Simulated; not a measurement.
# TiO2: a test of stability by relaxation, part 2 of 3

The task, for TiO2: disturb the structure and relax it again.

DFT r2SCAN, scalar-relativistic, plane waves, PAW. Earlier steps stand in the parts before.

## (5) Relaxing from there

input.yaml reads:

```yaml
crystal:
  lattice:
    - [4.5444713988, 0.0, 0.0]
    - [0.0, 5.5138740228, 0.0]
    - [0.0, 0.0, 4.894541213]
  atoms:
    - { symbol: Ti, position: [-0.0048647513, 0.1737376812, 0.248939742] }
    - { symbol: Ti, position: [0.4951352487, 0.322469878, 0.748939742] }
    - { symbol: Ti, position: [-0.0048647513, 0.822469878, 0.748939742] }
    - { symbol: Ti, position: [0.4951352487, 0.6737376812, 0.248939742] }
    - { symbol: O, position: [0.2662348346, 0.3798633724, 0.4180356584] }
    - { symbol: O, position: [0.2240356628, 0.1163441868, 0.9180356584] }
    - { symbol: O, position: [0.7662348346, 0.1163441868, 0.5798438256] }
    - { symbol: O, position: [0.7240356628, 0.3798633724, 0.0798438256] }
    - { symbol: O, position: [0.7240356628, 0.6163441868, 0.5798438256] }
    - { symbol: O, position: [0.7662348346, 0.8798633724, 0.0798438256] }
    - { symbol: O, position: [0.2240356628, 0.8798633724, 0.4180356584] }
    - { symbol: O, position: [0.3246118505, 0.6390988313, 0.9307587545] }
basis:
  ecutwfc: 500
kpoints:
  mp_grid: { grid: [6, 4, 6] }
hamiltonian:
  xc: r2scan
scf:
  occupations: { method: gaussian, width: 0.05 }
output:
  forces: true
  stress: true
  eigenvalues: true
relax:
  adjacent_minimum: "off"
  f_tol: 0.01
  max_steps: 80
  cell: { stress_tol: 0.1 }
```

Started as:

```
> dft run input.yaml --threads 2 --pin off --max-ram 5120MiB --backend cpu --events-out ev --progress --plain --runs-dir out
```

What it wrote:

```text
Warning: RAYON_NUM_THREADS=2 ignored (pool sized by the plan → 2); use --threads N
Engine: dft, x86_64-unknown-linux-gnu
Pseudopotentials: kind: paw
Pseudopotential: Ti, paw, valence charge 12, recommended cutoff 500 eV (meta_gga), Ti.paw
Pseudopotential: O, paw, valence charge 6, recommended cutoff 500 eV (meta_gga), O.paw
Functional definition: r2SCAN
  parameter k0 = 0.174
  parameter k1 = 0.065
  parameter a1 = 4.9479
  exchange = r2scan_x(k0 = k0, k1 = k1, a1 = a1)
  correlation = r2scan_c
Crystal: 12 atoms, lattice volume = 122.646 Å³
Basis set: ecut = 500 eV, 3109 PW (Γ), exchange–correlation on 144×180×144 points (64 copies of the dense FFT grid, shifted against one another)
Bands: 60, of which v1, the nominal top of the filled ones, is band 48 counted from 1 (47 counted from 0)
Symmetry: 1 space group operations
Space group: P1 (ITA 1), of the structure as read, at distance tolerance 5.0e-5 Å
k-points: 76 of 144 (time reversal used)
Non-local potential: Ti, projectors of the file, l = 0: 3, l = 1: 2, l = 2: 3, l = 3: 1
Non-local potential: O, projectors of the file, l = 0: 2, l = 1: 2, l = 2: 1
PAW form: soft (Blöchl's): semilocal exchange-correlation on the pseudo side does not see the compensation charge
PAW frozen core: Ti, regenerated for the run's functional (the file was generated under x = pbe(κ = 0.804, μ = 0.2195149727645171), c = pbe(β = 0.06672455060314922))
PAW frozen core: O, regenerated for the run's functional (the file was generated under x = pbe(κ = 0.804, μ = 0.2195149727645171), c = pbe(β = 0.06672455060314922))
PAW one-centre angular grid: Ti, 590 points (default); XC on 160 Gauss nodes
PAW one-centre angular grid: O, 302 points (default); XC on 160 Gauss nodes
Initial density: superposition of atomic densities (neutral atoms: chi_scale 0, normalization atom), corrected by the library's trained network
Initial wavefunctions: pseudopotential atomic-orbital guess
Functional: x = r2scan, c = r2scan; τ floored in thin density (d = 2e-4 eV/Å³)
SCF iter   1: F=—  HF=-14584.643075 eV  |F-HF|=—  |Δ(HF+E_count)|=         —  Δρ=2.79e-2  dr2=1.11e0  dr2_τ=8.03e-1  ethr=1.77e-3  ⟨swp⟩=5.1  Hψ=17484  notcnv=0
preconditioner: auto → Resta (q_TF=auto, 2.619 Å⁻¹)  ε∞=7.3  [insulator: Δε(μ)=3.431 eV  Ē_g=10.729 eV  σ=0.050 eV  W_gap=1.00  n_scr=34 (ndim 8)  ℏωp=26.8 eV  f_vac=0.017  D(μ)=0.00/eV (n_scr^D=0)  ε∞_Penn≈7.3]
SCF iter   2: F=—  HF=-14584.697155 eV  |F-HF|=—  |Δ(HF+E_count)|=   5.41e-2  Δρ=1.28e-2  dr2=9.83e-2  dr2_τ=5.82e-2  ethr=1.16e-3  ⟨swp⟩=3.0  Hψ=9379  notcnv=0  defer=425
SCF iter   3: F=—  HF=-14584.685773 eV  |F-HF|=—  |Δ(HF+E_count)|=   1.14e-2  Δρ=4.31e-3  dr2=1.27e-2  dr2_τ=1.17e-3  ethr=1.02e-4  ⟨swp⟩=2.0  Hψ=7054  notcnv=0  defer=425
SCF iter   4: F=—  HF=-14584.685774 eV  |F-HF|=—  |Δ(HF+E_count)|=   1.62e-6  Δρ=1.34e-3  dr2=1.41e-3  dr2_τ=2.60e-4  ethr=1.32e-5  ⟨swp⟩=2.0  Hψ=6446  notcnv=0  defer=425
SCF iter   5: F=—  HF=-14584.685838 eV  |F-HF|=—  |Δ(HF+E_count)|=   6.38e-5  Δρ=4.08e-4  dr2=1.91e-4  dr2_τ=2.86e-5  ethr=1.46e-6  ⟨swp⟩=2.0  Hψ=6103  notcnv=0  defer=425
SCF iter   6: F=—  HF=-14584.685835 eV  |F-HF|=—  |Δ(HF+E_count)|=   2.78e-6  Δρ=1.37e-4  dr2=2.71e-5  dr2_τ=1.97e-6  ethr=1.99e-7  ⟨swp⟩=2.0  Hψ=6013  notcnv=0  defer=425
SCF iter   7: F=—  HF=-14584.685826 eV  |F-HF|=—  |Δ(HF+E_count)|=   8.79e-6  Δρ=6.10e-5  dr2=4.72e-6  dr2_τ=5.05e-7  ethr=2.82e-8  ⟨swp⟩=2.0  Hψ=6785  notcnv=0  defer=425
SCF iter   8: F=—  HF=-14584.685826 eV  |F-HF|=—  |Δ(HF+E_count)|=   3.33e-7  Δρ=2.71e-5  dr2=9.40e-7  dr2_τ=7.08e-8  ethr=4.91e-9  ⟨swp⟩=2.0  Hψ=6164  notcnv=0  defer=425
SCF iter   9: F=—  HF=-14584.685826 eV  |F-HF|=—  |Δ(HF+E_count)|=   3.13e-8  Δρ=9.66e-6  dr2=1.15e-7  dr2_τ=1.42e-8  ethr=9.79e-10  ⟨swp⟩=2.0  Hψ=6441  notcnv=0  defer=425
SCF iter  10: F=-14584.685826 eV  HF=-14584.685826 eV  |F-HF|=3.11e-9  |Δ(HF+E_count)|=   6.93e-9  Δρ=3.46e-6  dr2=1.41e-8  dr2_τ=2.19e-9  ethr=1.04e-10  ⟨swp⟩=9.9  Hψ=17838  notcnv=0
SCF 1 converged in 10 iterations: F = -14584.685826 eV  dr2 = 1.41e-8
relax step   1: F+E_penalty+E_count = -14584.68582611 eV  Δ(F+E_penalty+E_count) = +0.000e0 eV  max|allowed force component| = 3.422e0 eV/Å  Δτ_max = 0.0000 Å  P = +2.484 GPa  Ω = 122.646 Å³  (10 SCF iters, dr2 threshold 1.00e-7 eV, accepted)
Crystal: 12 atoms, lattice volume = 123.074 Å³
Basis set: ecut = 500 eV, 3121 PW (Γ), exchange–correlation on 144×180×144 points (64 copies of the dense FFT grid, shifted against one another)
Initial density: handed on by an earlier stage of this run
Initial wavefunctions: those handed on with the density
iter 1 solved again at ethr=1.39e-4 eV; its pass at ethr=3.10e-3 eV (dr2=1.33e-1 eV) is discarded
SCF iter   1: F=—  HF=-14585.019323 eV  |F-HF|=—  |Δ(HF+E_count)|=         —  Δρ=1.01e-2  dr2=1.39e-1  dr2_τ=2.05e0  ethr=1.39e-4  ⟨swp⟩=1.0  Hψ=22705  notcnv=0
preconditioner: auto → Resta (q_TF=auto, 2.618 Å⁻¹)  ε∞=7.8  [insulator: Δε(μ)=3.013 eV  Ē_g=10.240 eV  σ=0.050 eV  W_gap=1.00  n_scr=32 (ndim 8)  ℏωp=26.8 eV  f_vac=0.018  D(μ)=0.00/eV (n_scr^D=0)  ε∞_Penn≈7.8]
SCF iter   2: F=—  HF=-14585.120563 eV  |F-HF|=—  |Δ(HF+E_count)|=   1.01e-1  Δρ=4.96e-3  dr2=1.79e-2  dr2_τ=3.88e-3  ethr=1.39e-4  ⟨swp⟩=2.0  Hψ=7893  notcnv=0
SCF iter   3: F=—  HF=-14585.121310 eV  |F-HF|=—  |Δ(HF+E_count)|=   7.48e-4  Δρ=2.49e-3  dr2=6.43e-3  dr2_τ=5.38e-4  ethr=1.87e-5  ⟨swp⟩=2.0  Hψ=7332  notcnv=0
SCF iter   4: F=—  HF=-14585.121602 eV  |F-HF|=—  |Δ(HF+E_count)|=   2.91e-4  Δρ=7.26e-4  dr2=6.52e-4  dr2_τ=8.69e-5  ethr=6.70e-6  ⟨swp⟩=2.0  Hψ=6640  notcnv=0
SCF iter   5: F=—  HF=-14585.121612 eV  |F-HF|=—  |Δ(HF+E_count)|=   1.03e-5  Δρ=3.25e-4  dr2=1.17e-4  dr2_τ=9.74e-6  ethr=6.79e-7  ⟨swp⟩=2.0  Hψ=6818  notcnv=0
SCF iter   6: F=—  HF=-14585.121639 eV  |F-HF|=—  |Δ(HF+E_count)|=   2.70e-5  Δρ=2.07e-4  dr2=4.96e-5  dr2_τ=5.78e-6  ethr=1.22e-7  ⟨swp⟩=2.0  Hψ=6980  notcnv=0
SCF iter   7: F=—  HF=-14585.121634 eV  |F-HF|=—  |Δ(HF+E_count)|=   5.13e-6  Δρ=7.58e-5  dr2=5.62e-6  dr2_τ=7.69e-7  ethr=5.16e-8  ⟨swp⟩=2.0  Hψ=6695  notcnv=0
SCF iter   8: F=-14585.121634 eV  HF=-14585.121634 eV  |F-HF|=1.42e-7  |Δ(HF+E_count)|=   5.60e-7  Δρ=2.29e-5  dr2=7.74e-7  dr2_τ=6.37e-8  ethr=1.25e-9  ⟨swp⟩=5.4  Hψ=17721  notcnv=0
SCF 2 converged in 8 iterations: F = -14585.121634 eV  dr2 = 7.74e-7
relax step   2: F+E_penalty+E_count = -14585.12163417 eV  Δ(F+E_penalty+E_count) = -4.358e-1 eV  max|allowed force component| = 1.261e0 eV/Å  Δτ_max = 0.1957 Å  P = +0.197 GPa  Ω = 123.074 Å³  energy of the carried Pulay correction = -3.204e-4 eV  (8 SCF iters, dr2 threshold 1.20e-6 eV, accepted)
Crystal: 12 atoms, lattice volume = 122.689 Å³
iter 1 solved again at ethr=1.09e-4 eV; its pass at ethr=3.10e-3 eV (dr2=1.05e-1 eV) is discarded
SCF iter   1: F=—  HF=-14585.138627 eV  |F-HF|=—  |Δ(HF+E_count)|=         —  Δρ=9.41e-3  dr2=1.05e-1  dr2_τ=8.74e-1  ethr=1.09e-4  ⟨swp⟩=1.0  Hψ=22115  notcnv=0
preconditioner: auto → Resta (q_TF=auto, 2.619 Å⁻¹)  ε∞=7.8  [insulator: Δε(μ)=3.057 eV  Ē_g=10.248 eV  σ=0.050 eV  W_gap=1.00  n_scr=34 (ndim 8)  ℏωp=26.8 eV  f_vac=0.016  D(μ)=0.00/eV (n_scr^D=0)  ε∞_Penn≈7.8]
SCF iter   2: F=—  HF=-14585.237615 eV  |F-HF|=—  |Δ(HF+E_count)|=   9.90e-2  Δρ=4.82e-3  dr2=2.28e-2  dr2_τ=1.86e-3  ethr=1.09e-4  ⟨swp⟩=2.0  Hψ=8998  notcnv=0
SCF iter   3: F=—  HF=-14585.233375 eV  |F-HF|=—  |Δ(HF+E_count)|=   4.24e-3  Δρ=2.06e-3  dr2=5.76e-3  dr2_τ=6.03e-4  ethr=2.37e-5  ⟨swp⟩=2.0  Hψ=7709  notcnv=0
SCF iter   4: F=—  HF=-14585.232681 eV  |F-HF|=—  |Δ(HF+E_count)|=   6.95e-4  Δρ=7.07e-4  dr2=4.16e-4  dr2_τ=5.49e-5  ethr=6.00e-6  ⟨swp⟩=2.0  Hψ=6664  notcnv=0
SCF iter   5: F=—  HF=-14585.232758 eV  |F-HF|=—  |Δ(HF+E_count)|=   7.77e-5  Δρ=3.67e-4  dr2=1.13e-4  dr2_τ=1.30e-5  ethr=4.33e-7  ⟨swp⟩=2.0  Hψ=6507  notcnv=0
SCF iter   6: F=—  HF=-14585.232788 eV  |F-HF|=—  |Δ(HF+E_count)|=   3.02e-5  Δρ=1.86e-4  dr2=3.75e-5  dr2_τ=5.17e-6  ethr=1.18e-7  ⟨swp⟩=2.0  Hψ=6992  notcnv=0
SCF iter   7: F=—  HF=-14585.232783 eV  |F-HF|=—  |Δ(HF+E_count)|=   5.45e-6  Δρ=5.83e-5  dr2=2.25e-6  dr2_τ=3.69e-7  ethr=3.91e-8  ⟨swp⟩=2.0  Hψ=6713  notcnv=0
SCF iter   8: F=-14585.232784 eV  HF=-14585.232784 eV  |F-HF|=1.48e-8  |Δ(HF+E_count)|=   7.80e-7  Δρ=2.27e-5  dr2=5.55e-7  dr2_τ=5.13e-8  ethr=1.25e-9  ⟨swp⟩=5.2  Hψ=17353  notcnv=0
SCF 3 converged in 8 iterations: F = -14585.232784 eV  dr2 = 5.55e-7
relax step   3: F+E_penalty+E_count = -14585.23278374 eV  Δ(F+E_penalty+E_count) = -1.111e-1 eV  max|allowed force component| = 1.209e-1 eV/Å  Δτ_max = 0.0899 Å  P = +0.033 GPa  Ω = 122.689 Å³  energy of the carried Pulay correction = -3.274e-5 eV  (8 SCF iters, dr2 threshold 1.20e-6 eV, accepted)
[... 11 lines left out ...]
relax step   4: F+E_penalty+E_count = -14585.23560975 eV  Δ(F+E_penalty+E_count) = -2.826e-3 eV  max|allowed force component| = 1.672e-2 eV/Å  Δτ_max = 0.0096 Å  P = -0.068 GPa  Ω = 122.681 Å³  energy of the carried Pulay correction = -2.647e-5 eV  (7 SCF iters, dr2 threshold 9.14e-7 eV, accepted)
[... 11 lines left out ...]
relax step   5: F+E_penalty+E_count = -14585.23571666 eV  Δ(F+E_penalty+E_count) = -1.069e-4 eV  max|allowed force component| = 1.916e-3 eV/Å  Δτ_max = 0.0016 Å  P = +0.047 GPa  Ω = 122.622 Å³  energy of the carried Pulay correction = +1.752e-5 eV  (7 SCF iters, dr2 threshold 1.75e-8 eV, accepted)
Initial wavefunctions: pseudopotential atomic-orbital guess (no wavefunctions were taken with the density)
iter 1 solved again at ethr=2.20e-8 eV; its pass at ethr=3.10e-3 eV (dr2=2.11e-5 eV) is discarded
SCF iter   1: F=—  HF=-14585.235686 eV  |F-HF|=—  |Δ(HF+E_count)|=         —  Δρ=1.89e-5  dr2=9.30e-9  dr2_τ=1.62e-9  ethr=2.20e-8  ⟨swp⟩=3.6  Hψ=28772  notcnv=0
preconditioner: auto → Resta (q_TF=auto, 2.619 Å⁻¹)  ε∞=7.9  [insulator: Δε(μ)=3.047 eV  Ē_g=10.239 eV  σ=0.050 eV  W_gap=1.00  n_scr=34 (ndim 8)  ℏωp=26.8 eV  f_vac=0.016  D(μ)=0.00/eV (n_scr^D=0)  ε∞_Penn≈7.9]
SCF iter   2: F=—  HF=-14585.235692 eV  |F-HF|=—  |Δ(HF+E_count)|=   5.90e-6  Δρ=9.57e-6  dr2=2.45e-9  dr2_τ=6.92e-8  ethr=9.69e-12  ⟨swp⟩=2.9  Hψ=8689  notcnv=0
SCF iter   3: F=—  HF=-14585.235693 eV  |F-HF|=—  |Δ(HF+E_count)|=   4.49e-7  Δρ=1.15e-6  dr2=9.25e-10  dr2_τ=5.08e-10  ethr=2.55e-12  ⟨swp⟩=2.0  Hψ=6992  notcnv=0
SCF iter   4: F=-14585.235693 eV  HF=-14585.235693 eV  |F-HF|=4.00e-11  |Δ(HF+E_count)|=   2.28e-9  Δρ=1.81e-7  dr2=3.80e-11  dr2_τ=1.28e-11  ethr=1.00e-12  ⟨swp⟩=5.1  Hψ=15539  notcnv=0
SCF 6 converged in 4 iterations: F = -14585.235693 eV  dr2 = 3.80e-11
relax step   6: F+E_penalty+E_count = -14585.23569273 eV  Δ(F+E_penalty+E_count) = +2.393e-5 eV  max|allowed force component| = 1.914e-3 eV/Å  Δτ_max = 0.0000 Å  P = +0.044 GPa  Ω = 122.622 Å³  stress off target by 4.82e-2 GPa  SCF on the basis re-selected at this cell (its energy is not comparable with the rows above)  (4 SCF iters)
basis re-selected at this cell: Δ(F+E_penalty+E_count) = +2.393e-5 eV, ΔP = -0.003 GPa vs the last step (what re-selecting the basis moved, of the pressure what is left beyond the Pulay correction that the steps carried, after the strain that the cell walked since its last selection, with what the two solves' SCF thresholds leave and, on support functions, any second-order correction that the steps lacked; it is no measure of the basis error at this ecutwfc). This SCF's stress stands 4.82e-2 GPa from its target on what of the cell is left free (relax.cell.stress_tol is 1.00e-1 GPa) and its largest allowed force component is 1.91e-3 eV/Å (relax.f_tol is 1.00e-2 eV/Å): within both
SCF converged after 4 iterations
Free energy (F): -14585.235693 eV
Harris-Foulkes:  -14585.235693 eV  (|F-HF|=4.00e-11)
Internal energy: -14585.235693 eV  (E = F + TS)
E sigma→0 (E₀):  -14585.235693 eV
Fermi energy:    10.207698 eV
--- Per-component energies (eV) ---
  E_band       = -847.520127
  E_kinetic    = 2503.479216
  E_local      = -5958.501652  (includes V_loc(G=0)·N_el)
  E_nonlocal   = 384.794370
  E_hartree    = 2257.565269
  E_xc         = -965.981256
  E_vxc        = -1386.630918  (∫ρ·V_xc dr)
  E_paw        = -5495.404911  (= ΣΔE_a)
  E_vpaw       = -996.942780  (= ΣTr[D̂ρ^β])
  E_aug_tail   = 0.008527  (compensation charges beyond the density's cutoff)
  E_vtau       = 91.142723  (kinetic-family band-sum trace: ∫τ·v_τ [+ j·A + Jᵃ·Aᵃ] dr)
  E_ewald      = -7309.925900
  E_core_change = -1.269356  (= ΣΔE_core)
  E_smearing   = -0.000000  (= −TS)
  E_closure    = -0.000000  (closes the sum)
  Σ components = -14585.235693   (vs F -14585.235693, Δ=0.00e0)
--- Forces (eV/Å), atoms counted from 1 ---
  atom   1  Ti    -0.00016881     0.00001038     0.00079049
  atom   2  Ti     0.00144554    -0.00018393    -0.00191369
  atom   3  Ti    -0.00087301    -0.00004786    -0.00032039
  atom   4  Ti     0.00155053     0.00005710     0.00043133
  atom   5  O     -0.00059808     0.00030101    -0.00101985
  atom   6  O     -0.00075775    -0.00018582     0.00011458
  atom   7  O     -0.00046148    -0.00015511     0.00027857
  atom   8  O      0.00016596     0.00023963     0.00080991
  atom   9  O     -0.00007769    -0.00035557     0.00085483
  atom  10  O      0.00049872    -0.00009369     0.00155613
  atom  11  O     -0.00033487     0.00086719    -0.00009215
  atom  12  O     -0.00038896    -0.00045493    -0.00148807
  max |Σ_I F_I| component: 1.69e-6 eV/Å
--- Stress (GPa, compression-positive) ---
        0.039850      -0.002742       0.003585
       -0.002742       0.046572       0.000292
        0.003585       0.000292       0.045432
  P = ⅓ Tr σ = 0.0440 GPa (0.440 kbar)
--- Band table (eV; the first three rows and the last of 76) ---
  k-point 0: bands = ["-49.9206", "-49.8972", "-49.8913", "-49.8848", "-25.3064", "-25.2263", "-25.2047", "-25.1265", "-25.1237", "-25.1159", "-25.0914", "-25.0725", "-25.0202", "-25.0120", "-24.9901", "-24.9868", "-10.1537", "-8.9537", "-8.7979", "-8.5850", "-8.5765", "-8.5221", "-8.3370", "-8.2349", "3.5803", "3.7285", "4.1612", "4.2007", "4.6430", "4.7030", "4.8377", "5.1854", "5.4669", "5.5677", "6.1417", "6.1693", "6.3126", "6.4292", "6.4322", "6.8934", "7.0432", "7.1185", "7.7625", "8.1303", "8.1760", "8.2453", "8.6587", "8.6844", "11.7663", "11.7801", "11.9111", "11.9547", "11.9641", "12.3957", "12.6950", "12.7727", "12.9328", "13.1620", "13.5634", "13.8249"]
  k-point 1: bands = ["-49.9182", "-49.8968", "-49.8917", "-49.8872", "-25.2880", "-25.2429", "-25.1930", "-25.1843", "-25.0942", "-25.0909", "-25.0722", "-25.0666", "-25.0263", "-25.0219", "-25.0042", "-24.9944", "-10.0543", "-8.9544", "-8.8328", "-8.7064", "-8.4704", "-8.4598", "-8.4227", "-8.2704", "3.6867", "3.9690", "4.1627", "4.1731", "4.2193", "4.7453", "4.9650", "5.1108", "5.4591", "5.5565", "6.0284", "6.2892", "6.3413", "6.5715", "6.6447", "6.6525", "7.0051", "7.4713", "7.6177", "7.8396", "8.0124", "8.3172", "8.5482", "8.6441", "11.8531", "11.8811", "11.9042", "11.9527", "12.0984", "12.3333", "12.7218", "12.7768", "13.0444", "13.2304", "13.5006", "13.8487"]
  k-point 2: bands = ["-49.9117", "-49.8957", "-49.8938", "-49.8928", "-25.2630", "-25.2378", "-25.2338", "-25.1632", "-25.1010", "-25.0613", "-25.0593", "-25.0575", "-25.0368", "-25.0334", "-25.0317", "-25.0052", "-9.7797", "-9.0659", "-8.8741", "-8.8095", "-8.5353", "-8.3879", "-8.3735", "-8.3652", "3.8159", "3.8445", "4.2279", "4.2751", "4.5488", "4.6347", "4.8853", "5.0551", "5.3650", "5.7129", "5.9545", "6.0841", "6.4227", "6.5922", "6.7818", "6.7940", "6.8877", "7.2020", "7.5222", "7.8045", "7.9214", "8.3712", "8.4346", "8.5133", "11.7975", "11.8279", "12.0354", "12.0723", "12.4317", "12.5117", "12.6668", "12.9051", "13.1384", "13.2814", "13.3811", "13.7971"]
  k-point 75: bands = ["-49.8985", "-49.8984", "-49.8984", "-49.8983", "-25.2572", "-25.2571", "-25.2571", "-25.2570", "-25.0503", "-25.0503", "-25.0502", "-25.0501", "-25.0156", "-25.0156", "-25.0155", "-25.0155", "-9.0782", "-9.0781", "-9.0779", "-9.0777", "-8.4863", "-8.4862", "-8.4861", "-8.4860", "4.1422", "4.1423", "4.1427", "4.1427", "4.7063", "4.7066", "4.7067", "4.7070", "5.8835", "5.8836", "5.8837", "5.8839", "6.8520", "6.8522", "6.8525", "6.8527", "7.3936", "7.3937", "7.3938", "7.3940", "7.8664", "7.8664", "7.8666", "7.8667", "12.1122", "12.1124", "12.1126", "12.1129", "12.5867", "12.5867", "12.5870", "12.5870", "13.0029", "13.0030", "13.0032", "13.0033"]
--- Relaxed structure (5 steps of the walk, 5 accepted, 1 SCFs on fresh bases) ---
  F+E_penalty+E_count = -14585.23569273 eV   max|allowed force component| = 1.914e-3 eV/Å   (the final SCF, on the basis selected at the relaxed cell)
  cell:  # Å, volume = 122.6223 Å³
    - [4.545211696616988, 9.770356039313929e-5, -4.0377747026586216e-5]
    - [0.00011854516759178105, 5.512996728652461, 1.827321581653098e-5]
    - [-4.348812646546751e-5, 1.6220720230136185e-5, 4.893589207923988]
  atoms:
    - { symbol: Ti, position: [6.577973014480475e-6, 0.17574893810279088, 0.2500110987752706] }
    - { symbol: Ti, position: [0.49996948035360583, 0.32424928819043874, 0.7500415459569587] }
    - { symbol: Ti, position: [-3.19612784412449e-5, 0.8242511913325661, 0.749996079466982] }
    - { symbol: Ti, position: [0.4999820054033445, 0.6757531313667547, 0.24999321401690425] }
    - { symbol: O, position: [0.2711417254361225, 0.3818205950345645, 0.41916655623296223] }
    - { symbol: O, position: [0.22890592757784747, 0.11815781447578508, 0.9191586413614027] }
    - { symbol: O, position: [0.7711462239644504, 0.11818324620253062, 0.5808433250201516] }
    - { symbol: O, position: [0.7288963952888635, 0.3818333370573217, 0.080838463848743] }
    - { symbol: O, position: [0.7288897804237635, 0.6181828399690633, 0.5808290463463067] }
    - { symbol: O, position: [0.7710966639408386, 0.8818425768044722, 0.08080691017430332] }
    - { symbol: O, position: [0.228872884838521, 0.8818166763912418, 0.4191449046883807] }
    - { symbol: O, position: [0.27112429637806984, 0.6181603647724697, 0.9191702142116353] }
```

It took 5.5 min on 2 threads of Intel Xeon Platinum 8375C at 2.90GHz (Ice Lake), shared host; peak memory 0.99 GiB.

Relaxation path:

| step | E - E(step 1) (eV/cell) | largest force component (eV/Å) | pressure (GPa) | volume (Å³) |
| --- | --- | --- | --- | --- |
| 1 | 0.0000 | 3.4223 | 2.48 | 122.65 |
| 2 | -0.4358 | 1.2610 | 0.20 | 123.07 |
| 3 | -0.5470 | 0.1209 | 0.03 | 122.69 |
| 4 | -0.5498 | 0.0167 | -0.07 | 122.68 |
| 5 | -0.5499 | 0.0019 | 0.05 | 122.62 |
| 6 | -0.5499 | 0.0019 | 0.04 | 122.62 |

Step 1 is the start. Step 6 repeats the geometry before it on a plane-wave basis chosen anew for that cell, so its energy need not be comparable with the rows above.

|  | before | after | change |
| --- | --- | --- | --- |
| a (Å) | 4.544 | 4.545 | 0.0 % |
| b (Å) | 5.514 | 5.513 | 0.0 % |
| c (Å) | 4.895 | 4.894 | 0.0 % |
| volume (Å³/atom) | 10.22 | 10.22 | 0.0 % |
| shortest distance (Å) | 1.750 | 1.869 | +6.8 % |
| space group (0.01 Å) | P1 | Pbcn | changed |

## (6) Breaking the symmetry

All atoms moved at random, sigma 0.05 Å a component, cell strained at random, sigma 0.1. Displacements in the unstrained cell, with the mean shift removed:

| atom | ux (Å) | uy (Å) | uz (Å) |
| --- | --- | --- | --- |
| Ti1 | 0.001 | -0.047 | 0.022 |
| Ti2 | 0.052 | 0.018 | 0.013 |
| Ti3 | -0.029 | -0.031 | -0.060 |
| Ti4 | 0.030 | -0.027 | -0.033 |
| O5 | -0.063 | -0.034 | 0.025 |
| O6 | 0.052 | 0.039 | 0.007 |
| O7 | 0.049 | -0.007 | -0.027 |
| O8 | -0.037 | 0.049 | 0.023 |
| O9 | 0.036 | 0.044 | 0.019 |
| O10 | -0.107 | -0.002 | -0.022 |
| O11 | 0.083 | 0.019 | 0.004 |
| O12 | -0.067 | -0.022 | 0.028 |

Strain (xx, yy, zz, yz, xz, xy; engineering shear): (0.0440, -0.0914, 0.0174, 0.0933, 0.1765, 0.1809).

(Continued in part 3 of 3.)
